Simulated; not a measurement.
# Ti2O: further runs on the relaxed cell, part 2 of 2

The task, for Ti2O: relax it again with other functionals.

DFT PBE, scalar-relativistic, plane waves, PAW. The steps go on from the part before. Steps at another level of theory say so in their titles or inputs.

**3. The cell under PBE+D3(BJ)**

input.yaml

```yaml
crystal:
  lattice:
    - [2.9789705319, 0.0, 0.0]
    - [-1.489485266, 2.5798641577, 0.0]
    - [0.0, 0.0, 4.8053027723]
  atoms:
    - { symbol: Ti, position: [0.6666666667, 0.3333333333, 0.2661701761] }
    - { symbol: Ti, position: [0.3333333333, 0.6666666667, 0.7338298239] }
    - { symbol: O, position: [0.0, 0.0, 0.0] }
basis:
  ecutwfc: 420
kpoints:
  mp_grid: { grid: [18, 18, 10] }
hamiltonian:
  xc: pbe
  dispersion: d3bj
scf:
  occupations: { method: gaussian, width: 0.1 }
output:
  forces: true
  stress: true
  eigenvalues: true
relax:
  adjacent_minimum: "off"
  f_tol: 0.005
  max_steps: 50
  cell: { stress_tol: 0.05 }
```

The run is started by

```console
> dft run input.yaml --threads 1 --pin off --max-ram 2560MiB --backend cpu --events-out ev --progress --plain --runs-dir out
```

Log:

```text
Warning: RAYON_NUM_THREADS=1 ignored (pool sized by the plan → 1); use --threads N
Engine: dft, x86_64-unknown-linux-gnu
Pseudopotentials: kind: paw
Pseudopotential: Ti, paw, valence charge 12, recommended cutoff 420 eV (normal), Ti.paw
Pseudopotential: O, paw, valence charge 6, recommended cutoff 420 eV (normal), O.paw
Functional definition: PBE
  parameter kappa = 0.804
  parameter beta = 0.06672455060314922
  exchange = pbe_x(kappa = kappa, mu = beta*pi^2/3)
  correlation = pbe_c(beta = beta)
Crystal: 3 atoms, lattice volume = 36.930 Å³
Basis set: ecut = 420 eV, 701 PW (Γ), exchange–correlation on 40×40×72 points (8 copies of the dense FFT grid, shifted against one another)
Bands: 19, of which v1, the nominal top of the filled ones, is band 15 counted from 1 (14 counted from 0)
Symmetry: 12 space group operations
Space group: P-3m1 (ITA 164), of the structure as read, at distance tolerance 3.3e-5 Å
k-points: 330 of 3240
Non-local potential: Ti, projectors of the file, l = 0: 3, l = 1: 2, l = 2: 3, l = 3: 1
Non-local potential: O, projectors of the file, l = 0: 2, l = 1: 2, l = 2: 1
PAW form: soft (Blöchl's): semilocal exchange-correlation on the pseudo side does not see the compensation charge
PAW one-centre angular grid: Ti, 590 points (default); XC on 64 Gauss nodes
PAW one-centre angular grid: O, 110 points (default); XC on 64 Gauss nodes
Initial density: superposition of atomic densities (neutral atoms: chi_scale 0, normalization atom), corrected by the library's trained network
Initial wavefunctions: pseudopotential atomic-orbital guess
Functional: x = pbe(κ = 0.804, μ = 0.2195149727645171), c = pbe(β = 0.06672455060314922)
SCF iter   1: F=—  HF=-5571.133297 eV  |F-HF|=—  |Δ(HF+E_count)|=         —  Δρ=7.14e-3  dr2=1.78e-2  ethr=1.77e-3  ⟨swp⟩=4.2  Hψ=23597  notcnv=0
preconditioner: auto → Kerker (q_TF=auto, 2.635 Å⁻¹)  [metal: Δε(μ)=0.010 eV  Ē_g=8.006 eV  σ=0.100 eV  W_gap=0.06  n_scr=10 (ndim 8)  ℏωp=22.9 eV  f_vac=0.000  D(μ)=1.10/eV (n_scr^D=2)]
SCF iter   2: F=—  HF=-5571.131313 eV  |F-HF|=—  |Δ(HF+E_count)|=   1.98e-3  Δρ=4.14e-3  dr2=8.13e-3  ethr=5.94e-5  ⟨swp⟩=1.0  Hψ=8910  notcnv=0
SCF iter   3: F=—  HF=-5571.129958 eV  |F-HF|=—  |Δ(HF+E_count)|=   1.35e-3  Δρ=8.76e-4  dr2=6.82e-4  ethr=2.71e-5  ⟨swp⟩=2.0  Hψ=7271  notcnv=0
SCF iter   4: F=—  HF=-5571.129783 eV  |F-HF|=—  |Δ(HF+E_count)|=   1.75e-4  Δρ=3.59e-4  dr2=9.21e-5  ethr=2.27e-6  ⟨swp⟩=2.0  Hψ=8206  notcnv=0
SCF iter   5: F=—  HF=-5571.129781 eV  |F-HF|=—  |Δ(HF+E_count)|=   2.27e-6  Δρ=1.04e-4  dr2=3.77e-6  ethr=3.07e-7  ⟨swp⟩=2.0  Hψ=8037  notcnv=0
SCF iter   6: F=—  HF=-5571.129780 eV  |F-HF|=—  |Δ(HF+E_count)|=   3.20e-7  Δρ=2.24e-5  dr2=1.80e-7  ethr=1.26e-8  ⟨swp⟩=2.2  Hψ=8272  notcnv=0
SCF iter   7: F=-5571.129780 eV  HF=-5571.129780 eV  |F-HF|=2.43e-9  |Δ(HF+E_count)|=   1.29e-8  Δρ=4.68e-6  dr2=7.76e-9  ethr=3.33e-10  ⟨swp⟩=4.5  Hψ=21172  notcnv=0
SCF 1 converged in 7 iterations: F = -5571.129780 eV  dr2 = 7.76e-9
relax step   1: F+E_penalty+E_count = -5571.12978047 eV  Δ(F+E_penalty+E_count) = +0.000e0 eV  max|allowed force component| = 7.396e-3 eV/Å  Δτ_max = 0.0000 Å  P = -6.449 GPa  Ω = 36.930 Å³  (7 SCF iters, dr2 threshold 1.00e-7 eV, accepted)
Crystal: 3 atoms, lattice volume = 35.024 Å³
Basis set: ecut = 420 eV, 687 PW (Γ), exchange–correlation on 40×40×72 points (8 copies of the dense FFT grid, shifted against one another)
Initial density: handed on by an earlier stage of this run
Initial wavefunctions: those handed on with the density
iter 1 solved again at ethr=4.25e-4 eV; its pass at ethr=3.10e-3 eV (dr2=1.27e-1 eV) is discarded
SCF iter   1: F=—  HF=-5571.174474 eV  |F-HF|=—  |Δ(HF+E_count)|=         —  Δρ=1.03e-2  dr2=1.28e-1  ethr=4.25e-4  ⟨swp⟩=1.0  Hψ=42946  notcnv=0
preconditioner: auto → none  [metal: Δε(μ)=0.025 eV  Ē_g=8.065 eV  σ=0.100 eV  W_gap=0.14  n_scr=8 (ndim 8)  ℏωp=23.5 eV  f_vac=0.000  D(μ)=0.86/eV (n_scr^D=2)]
SCF iter   2: F=—  HF=-5571.142900 eV  |F-HF|=—  |Δ(HF+E_count)|=   3.16e-2  Δρ=5.39e-3  dr2=1.03e-2  ethr=4.25e-4  ⟨swp⟩=2.0  Hψ=10777  notcnv=0
SCF iter   3: F=—  HF=-5571.139631 eV  |F-HF|=—  |Δ(HF+E_count)|=   3.27e-3  Δρ=1.50e-3  dr2=5.33e-4  ethr=3.44e-5  ⟨swp⟩=2.0  Hψ=11095  notcnv=0
SCF iter   4: F=—  HF=-5571.139564 eV  |F-HF|=—  |Δ(HF+E_count)|=   6.73e-5  Δρ=4.36e-4  dr2=2.98e-5  ethr=1.78e-6  ⟨swp⟩=2.6  Hψ=9598  notcnv=0
SCF iter   5: F=—  HF=-5571.139570 eV  |F-HF|=—  |Δ(HF+E_count)|=   6.32e-6  Δρ=1.03e-4  dr2=1.29e-6  ethr=9.92e-8  ⟨swp⟩=2.5  Hψ=9475  notcnv=0
SCF iter   6: F=-5571.139571 eV  HF=-5571.139571 eV  |F-HF|=1.86e-8  |Δ(HF+E_count)|=   9.06e-7  Δρ=1.45e-5  dr2=3.43e-8  ethr=1.00e-9  ⟨swp⟩=5.3  Hψ=26666  notcnv=0
SCF 2 converged in 6 iterations: F = -5571.139571 eV  dr2 = 3.43e-8
relax step   2: F+E_penalty+E_count = -5571.13957127 eV  Δ(F+E_penalty+E_count) = -9.791e-3 eV  max|allowed force component| = 5.204e-1 eV/Å  Δτ_max = 0.0338 Å  P = +3.374 GPa  Ω = 35.024 Å³  energy of the carried Pulay correction = +4.190e-3 eV  (6 SCF iters, dr2 threshold 3.00e-7 eV, accepted)
Crystal: 3 atoms, lattice volume = 35.743 Å³
Basis set: ecut = 420 eV, 699 PW (Γ), exchange–correlation on 40×40×72 points (8 copies of the dense FFT grid, shifted against one another)
iter 1 solved again at ethr=1.47e-4 eV; its pass at ethr=3.10e-3 eV (dr2=4.40e-2 eV) is discarded
SCF iter   1: F=—  HF=-5571.169330 eV  |F-HF|=—  |Δ(HF+E_count)|=         —  Δρ=6.25e-3  dr2=4.40e-2  ethr=1.47e-4  ⟨swp⟩=1.0  Hψ=40138  notcnv=0
preconditioner: auto → Kerker (q_TF=auto, 2.650 Å⁻¹)  [metal: Δε(μ)=0.003 eV  Ē_g=8.218 eV  σ=0.100 eV  W_gap=0.02  n_scr=10 (ndim 8)  ℏωp=23.2 eV  f_vac=0.000  D(μ)=1.05/eV (n_scr^D=2)]
SCF iter   2: F=—  HF=-5571.163580 eV  |F-HF|=—  |Δ(HF+E_count)|=   5.75e-3  Δρ=3.70e-3  dr2=1.97e-2  ethr=1.47e-4  ⟨swp⟩=1.0  Hψ=6270  notcnv=0
SCF iter   3: F=—  HF=-5571.158175 eV  |F-HF|=—  |Δ(HF+E_count)|=   5.41e-3  Δρ=1.21e-3  dr2=1.64e-3  ethr=6.57e-5  ⟨swp⟩=2.0  Hψ=7339  notcnv=0
SCF iter   4: F=—  HF=-5571.157738 eV  |F-HF|=—  |Δ(HF+E_count)|=   4.37e-4  Δρ=4.72e-4  dr2=6.58e-5  ethr=5.47e-6  ⟨swp⟩=2.0  Hψ=7997  notcnv=0
SCF iter   5: F=—  HF=-5571.157744 eV  |F-HF|=—  |Δ(HF+E_count)|=   6.36e-6  Δρ=9.23e-5  dr2=2.55e-6  ethr=2.19e-7  ⟨swp⟩=2.0  Hψ=8381  notcnv=0
SCF iter   6: F=-5571.157744 eV  HF=-5571.157744 eV  |F-HF|=8.29e-8  |Δ(HF+E_count)|=   1.50e-7  Δρ=2.27e-5  dr2=1.71e-7  ethr=1.00e-9  ⟨swp⟩=5.8  Hψ=28857  notcnv=0
SCF 3 converged in 6 iterations: F = -5571.157744 eV  dr2 = 1.71e-7
relax step   3: F+E_penalty+E_count = -5571.15774413 eV  Δ(F+E_penalty+E_count) = -1.817e-2 eV  max|allowed force component| = 3.295e-2 eV/Å  Δτ_max = 0.0237 Å  P = -0.555 GPa  Ω = 35.743 Å³  energy of the carried Pulay correction = +2.584e-3 eV  (6 SCF iters, dr2 threshold 3.00e-7 eV, accepted)
[... 11 lines left out ...]
relax step   4: F+E_penalty+E_count = -5571.15861464 eV  Δ(F+E_penalty+E_count) = -8.705e-4 eV  max|allowed force component| = 3.799e-2 eV/Å  Δτ_max = 0.0022 Å  P = -0.421 GPa  Ω = 35.728 Å³  energy of the carried Pulay correction = +2.617e-3 eV  (6 SCF iters, dr2 threshold 3.00e-7 eV, accepted)
[... 11 lines left out ...]
relax step   5: F+E_penalty+E_count = -5571.15897187 eV  Δ(F+E_penalty+E_count) = -3.572e-4 eV  max|allowed force component| = 1.415e-2 eV/Å  Δτ_max = 0.0029 Å  P = +0.175 GPa  Ω = 35.631 Å³  energy of the carried Pulay correction = +2.831e-3 eV  (6 SCF iters, dr2 threshold 3.00e-7 eV, accepted)
[... 12 lines left out ...]
relax step   6: F+E_penalty+E_count = -5571.15893412 eV  Δ(F+E_penalty+E_count) = +3.775e-5 eV  max|allowed force component| = 4.319e-5 eV/Å  Δτ_max = 0.0007 Å  P = -0.000 GPa  Ω = 35.660 Å³  energy of the carried Pulay correction = +2.767e-3 eV  (6 SCF iters, dr2 threshold 1.03e-7 eV, accepted)
[... 11 lines left out ...]
relax step   7: F+E_penalty+E_count = -5571.15660454 eV  Δ(F+E_penalty+E_count) = +2.330e-3 eV  max|allowed force component| = 4.118e-4 eV/Å  Δτ_max = 0.0000 Å  P = -0.105 GPa  Ω = 35.660 Å³  stress off target by 1.10e-1 GPa  SCF on the basis re-selected at this cell (its energy is not comparable with the rows above)  (6 SCF iters)
[... 13 lines left out ...]
relax step   8: F+E_penalty+E_count = -5571.15665089 eV  Δ(F+E_penalty+E_count) = -4.635e-5 eV  max|allowed force component| = 4.044e-4 eV/Å  Δτ_max = 0.0000 Å  P = -0.004 GPa  Ω = 35.642 Å³  energy of the carried Pulay correction = +4.005e-5 eV  (6 SCF iters, dr2 threshold 3.04e-8 eV, accepted)
iter 1 solved again at ethr=7.03e-9 eV; its pass at ethr=3.10e-3 eV (dr2=2.11e-6 eV) is discarded
SCF iter   1: F=—  HF=-5571.156683 eV  |F-HF|=—  |Δ(HF+E_count)|=         —  Δρ=4.61e-6  dr2=1.12e-9  ethr=7.03e-9  ⟨swp⟩=2.9  Hψ=40962  notcnv=0
SCF iter   2: F=—  HF=-5571.156604 eV  |F-HF|=—  |Δ(HF+E_count)|=   7.95e-5  Δρ=2.12e-6  dr2=2.60e-10  ethr=3.74e-12  ⟨swp⟩=2.8  Hψ=11586  notcnv=0
SCF iter   3: F=—  HF=-5571.156604 eV  |F-HF|=—  |Δ(HF+E_count)|=  2.70e-10  Δρ=8.47e-7  dr2=5.02e-11  ethr=1.00e-12  ⟨swp⟩=2.0  Hψ=7693  notcnv=0
iter 4 did not close the SCF: its close was put off for the readings that it lacked (scf_convergence_deferred on its scf_iter line)
SCF iter   4: F=-5571.156604 eV  HF=-5571.156604 eV  |F-HF|=2.73e-12  |Δ(HF+E_count)|=  6.82e-11  Δρ=2.04e-7  dr2=2.92e-12  ethr=1.00e-12  ⟨swp⟩=1.0  Hψ=6270  notcnv=0
iter 5 did not close the SCF: its close was put off for the readings that it lacked (scf_convergence_deferred on its scf_iter line)
SCF iter   5: F=-5571.156604 eV  HF=-5571.156604 eV  |F-HF|=9.09e-13  |Δ(HF+E_count)|=  4.55e-12  Δρ=2.03e-8  dr2=1.94e-13  ethr=1.00e-12  ⟨swp⟩=1.0  Hψ=6270  notcnv=0
iter 6 did not close the SCF: its close was put off for the readings that it lacked (scf_convergence_deferred on its scf_iter line)
SCF iter   6: F=-5571.156604 eV  HF=-5571.156604 eV  |F-HF|=9.09e-13  |Δ(HF+E_count)|=  9.09e-13  Δρ=7.07e-9  dr2=1.40e-14  ethr=1.00e-12  ⟨swp⟩=1.0  Hψ=6270  notcnv=0
iter 7 did not close the SCF: its close was put off for the readings that it lacked (scf_convergence_deferred on its scf_iter line)
SCF iter   7: F=-5571.156604 eV  HF=-5571.156604 eV  |F-HF|=9.09e-13  |Δ(HF+E_count)|=  1.82e-12  Δρ=2.84e-9  dr2=2.73e-15  ethr=1.00e-12  ⟨swp⟩=1.0  Hψ=6270  notcnv=0
SCF iter   8: F=-5571.156604 eV  HF=-5571.156604 eV  |F-HF|=1.82e-12  |Δ(HF+E_count)|=    0.00e0  Δρ=5.27e-10  dr2=8.71e-17  ethr=1.00e-12  ⟨swp⟩=2.0  Hψ=15375  notcnv=0
SCF 9 converged in 8 iterations: F = -5571.156604 eV  dr2 = 8.71e-17
relax step   9: F+E_penalty+E_count = -5571.15660394 eV  Δ(F+E_penalty+E_count) = +4.695e-5 eV  max|allowed force component| = 3.936e-4 eV/Å  Δτ_max = 0.0000 Å  P = -0.005 GPa  Ω = 35.642 Å³  stress off target by 5.43e-3 GPa  SCF on the basis re-selected at this cell (its energy is not comparable with the rows above)  (8 SCF iters)
basis re-selected at this cell: Δ(F+E_penalty+E_count) = +4.695e-5 eV, ΔP = -0.001 GPa vs the last step (what re-selecting the basis moved, of the pressure what is left beyond the Pulay correction that the steps carried, after the strain that the cell walked since its last selection, with what the two solves' SCF thresholds leave and, on support functions, any second-order correction that the steps lacked; it is no measure of the basis error at this ecutwfc). This SCF's stress stands 5.43e-3 GPa from its target on what of the cell is left free (relax.cell.stress_tol is 5.00e-2 GPa) and its largest allowed force component is 3.94e-4 eV/Å (relax.f_tol is 5.00e-3 eV/Å): within both
SCF converged after 8 iterations
Free energy (F): -5571.156604 eV
Harris-Foulkes:  -5571.156604 eV  (|F-HF|=1.82e-12)
Internal energy: -5571.151385 eV  (E = F + TS)
E sigma→0 (E₀):  -5571.153994 eV
Entropy (-TS):   -0.005219 eV (-1.740 meV/atom)
Fermi energy:    15.706897 eV
--- Per-component energies (eV) ---
  E_band       = -250.389398
  E_kinetic    = 725.260614
  E_local      = -1730.790739  (includes V_loc(G=0)·N_el)
  E_nonlocal   = 63.105619
  E_hartree    = 705.356241
  E_xc         = -271.172470
  E_vxc        = -341.491572  (∫ρ·V_xc dr)
  E_paw        = -2253.270852  (= ΣΔE_a)
  E_vpaw       = -377.188410  (= ΣTr[D̂ρ^β])
  E_aug_tail   = 0.002606  (compensation charges beyond the density's cutoff)
  E_ewald      = -2808.165662
  E_disp       = -1.476741  (pairwise vdW)
  E_smearing   = -0.005219  (= −TS)
  E_closure    = -0.000000  (closes the sum)
  Σ components = -5571.156604   (vs F -5571.156604, Δ=0.00e0)
--- Forces (eV/Å), atoms counted from 1 ---
  atom   1  Ti    -0.00000000     0.00000000     0.00039359
  atom   2  Ti     0.00000000    -0.00000000    -0.00039359
  atom   3  O      0.00000000     0.00000000     0.00000000
  max |Σ_I F_I| component: 9.25e-18 eV/Å
--- Stress (GPa, compression-positive) ---
       -0.004168      -0.000000       0.000000
       -0.000000      -0.004168       0.000000
        0.000000       0.000000      -0.005431
  P = ⅓ Tr σ = -0.0046 GPa (-0.046 kbar)
--- Band table (eV; the first three rows and the last of 330) ---
  k-point 0: bands = ["-41.4631", "-41.3258", "-18.1526", "-17.4556", "-17.4556", "-17.3657", "-17.3654", "-17.3654", "-5.5226", "7.9407", "9.5861", "9.5861", "11.9999", "15.5451", "15.9069", "16.2641", "16.2641", "16.8176", "16.8176"]
  k-point 1: bands = ["-41.4603", "-41.3287", "-18.1346", "-17.4542", "-17.4542", "-17.3860", "-17.3668", "-17.3668", "-5.5166", "7.8961", "9.5793", "9.5793", "12.1190", "15.3485", "16.1077", "16.2343", "16.2343", "16.7196", "16.7196"]
  k-point 2: bands = ["-41.4521", "-41.3370", "-18.0819", "-17.4501", "-17.4501", "-17.4446", "-17.3709", "-17.3709", "-5.5008", "7.7858", "9.5617", "9.5617", "12.4473", "15.0492", "16.1131", "16.1131", "16.4064", "16.8319", "16.8319"]
  k-point 329: bands = ["-41.3084", "-41.3084", "-17.9085", "-17.9085", "-17.8066", "-17.8034", "-17.4632", "-17.4632", "-5.0194", "7.9922", "7.9922", "8.7387", "14.3368", "14.9282", "14.9282", "16.9002", "16.9002", "17.1235", "18.5467"]
--- Relaxed structure (7 steps of the walk, 7 accepted, 2 SCFs on fresh bases) ---
  F+E_penalty+E_count = -5571.15660394 eV   max|allowed force component| = 3.936e-4 eV/Å   (the final SCF, on the basis selected at the relaxed cell)
  cell:  # Å, volume = 35.6417 Å³
    - [2.9415100354575716, 2.850448247164089e-11, 7.58050435625279e-33]
    - [-1.4707550177534714, 2.5474224161788697, -4.0886571484634844e-33]
    - [1.2227921763185175e-32, -5.558146255993261e-34, 4.756493343782542]
  atoms:
    - { symbol: Ti, position: [0.6666666666666667, 0.3333333333333333, 0.26738957985757356] }
    - { symbol: Ti, position: [0.3333333333333333, 0.6666666666666666, 0.7326104201424266] }
    - { symbol: O, position: [-7.890605021382487e-35, 2.1773610267687293e-35, -1.6472184286297693e-83] }
```

It took 2.6 min on 1 thread of Intel Xeon at 2.70GHz, shared host; peak memory 0.53 GiB.

Relaxation path:

```
step  energy from step 1 (eV/cell)  largest force component (eV/Å)  pressure (GPa)  volume (Å³)
   1                        0.0000                          0.0074           -6.45        36.93
   2                       -0.0098                          0.5204            3.37        35.02
   3                       -0.0280                          0.0330           -0.55        35.74
   4                       -0.0288                          0.0380           -0.42        35.73
   5                       -0.0292                          0.0142            0.17        35.63
   6                       -0.0292                          0.0000            0.00        35.66
   7                       -0.0268                          0.0004           -0.11        35.66
   8                       -0.0269                          0.0004            0.00        35.64
   9                       -0.0268                          0.0004            0.00        35.64
```

Step 1 is the start. Steps 7, 9 each repeat the geometry before them on a plane-wave basis chosen anew, so the energy can jump there without any move.

|  | before | after | change |
| --- | --- | --- | --- |
| a (Å) | 2.979 | 2.942 | -1.3 % |
| b (Å) | 2.979 | 2.942 | -1.3 % |
| c (Å) | 4.805 | 4.756 | -1.0 % |
| volume (Å³/atom) | 12.31 | 11.88 | -3.5 % |
| shortest distance (Å) | 2.143 | 2.122 | -1.0 % |
| space group (0.01 Å) | P-3m1 | P-3m1 | same |

The run keeps the 12 symmetry operations of the start, so it could not have lowered the symmetry.

**4. Changing settings: mixing.algorithm anderson, mixing.beta 0.3**

input.yaml

```yaml
crystal:
  lattice:
    - [2.9415100355, 0.0, 0.0]
    - [-1.4707550178, 2.5474224162, 0.0]
    - [0.0, 0.0, 4.7564933438]
  atoms:
    - { symbol: Ti, position: [0.6666666667, 0.3333333333, 0.2673895799] }
    - { symbol: Ti, position: [0.3333333333, 0.6666666667, 0.7326104201] }
    - { symbol: O, position: [0.0, 0.0, 0.0] }
basis:
  ecutwfc: 420
kpoints:
  mp_grid: { grid: [18, 18, 10] }
hamiltonian:
  xc: pbe
  dispersion: d3bj
scf:
  occupations: { method: gaussian, width: 0.1 }
  mixing: { algorithm: anderson, beta: 0.3 }
output:
  forces: true
  eigenvalues: true
  stress: true
```

The run is started by

```console
> dft run input.yaml --threads 1 --pin off --max-ram 2560MiB --backend cpu --events-out ev --progress --plain --runs-dir out
```

Log, shortened:

```text
Warning: RAYON_NUM_THREADS=1 ignored (pool sized by the plan → 1); use --threads N
[...]
Pseudopotentials: kind: paw
Pseudopotential: Ti, paw, valence charge 12, recommended cutoff 420 eV (normal), Ti.paw
Pseudopotential: O, paw, valence charge 6, recommended cutoff 420 eV (normal), O.paw
Functional definition: PBE
[...]
Crystal: 3 atoms, lattice volume = 35.642 Å³
Basis set: ecut = 420 eV, 699 PW (Γ), exchange–correlation on 40×40×64 points (8 copies of the dense FFT grid, shifted against one another)
Bands: 19, of which v1, the nominal top of the filled ones, is band 15 counted from 1 (14 counted from 0)
Symmetry: 12 space group operations
Space group: P-3m1 (ITA 164), of the structure as read, at distance tolerance 3.3e-5 Å
k-points: 330 of 3240
[...]
SCF iter   1: F=—  HF=-5571.160985 eV  |F-HF|=—  |Δ(HF+E_count)|=         —  Δρ=7.49e-3  dr2=2.02e-2  ethr=1.77e-3  ⟨swp⟩=4.2  Hψ=23538  notcnv=0
[...]
Free energy (F): -5571.156604 eV
[...]
E sigma→0 (E₀):  -5571.153994 eV
Entropy (-TS):   -0.005219 eV (-1.740 meV/atom)
Fermi energy:    15.706881 eV
[...]
--- Forces (eV/Å), atoms counted from 1 ---
  atom   1  Ti    -0.00000000     0.00000000     0.00051072
  atom   2  Ti     0.00000000    -0.00000000    -0.00051072
  atom   3  O     -0.00000000     0.00000000     0.00000000
[...]
--- Stress (GPa, compression-positive) ---
       -0.004569      -0.000000      -0.000000
       -0.000000      -0.004569      -0.000000
       -0.000000      -0.000000      -0.005140
  P = ⅓ Tr σ = -0.0048 GPa (-0.048 kbar)
--- Band table (eV; the first three rows and the last of 330) ---
  k-point 0: bands = ["-41.4631", "-41.3258", "-18.1526", "-17.4557", "-17.4557", "-17.3657", "-17.3654", "-17.3654", "-5.5227", "7.9406", "9.5861", "9.5861", "11.9999", "15.5450", "15.9069", "16.2641", "16.2641", "16.8176", "16.8176"]
[...]
```

Run time: 14 s. Hardware: 1 thread of Intel Xeon at 2.70GHz, shared host; peak memory 0.48 GiB.

| run | ending | energy change | pressure (GPa) | gap (eV) | force (eV/Å) | cycles | time |
| --- | --- | --- | --- | --- | --- | --- | --- |
| step 3 | converged | 0 | 0.0 | 0.00 | 0.00 | - | 2.6 min |
| variant | converged | 0.0 meV/atom | 0.0 | 0.00 | 0.00 | 9 | 14 s |

The changed mixing doesn't alter the result here (within 0.5 meV/atom).

**5. One structure, several functionals**

Lengths are those of the vectors of the cell that was run.

| functional | a (Å) | b (Å) | c (Å) | volume (Å³/atom) | against the listed cell | gap on the mesh (eV) |
| --- | --- | --- | --- | --- | --- | --- |
| PBE | 2.979 | 2.979 | 4.805 | 12.31 | +6.2 % | 0.00 |
| PBEsol | 2.953 | 2.953 | 4.724 | 11.89 | +2.5 % | 0.00 |
| PBE+D3(BJ) | 2.942 | 2.942 | 4.756 | 11.88 | +2.5 % | 0.00 |

**6. Results**

The summary covers parts 1 to 2.

```
                                                                    quantity         value
step 4, run with mixing.algorithm anderson, mixing.beta 0.3 (against step 3)  0.0 meV/atom
```

The volumes rise in the order PBE+D3(BJ), PBEsol, PBE, over 3.6 %. PBE+D3(BJ) comes nearest to the reported cell (+2.5 %). The final runs have no spin polarisation, so no magnetic state was tried and one may lie lower.
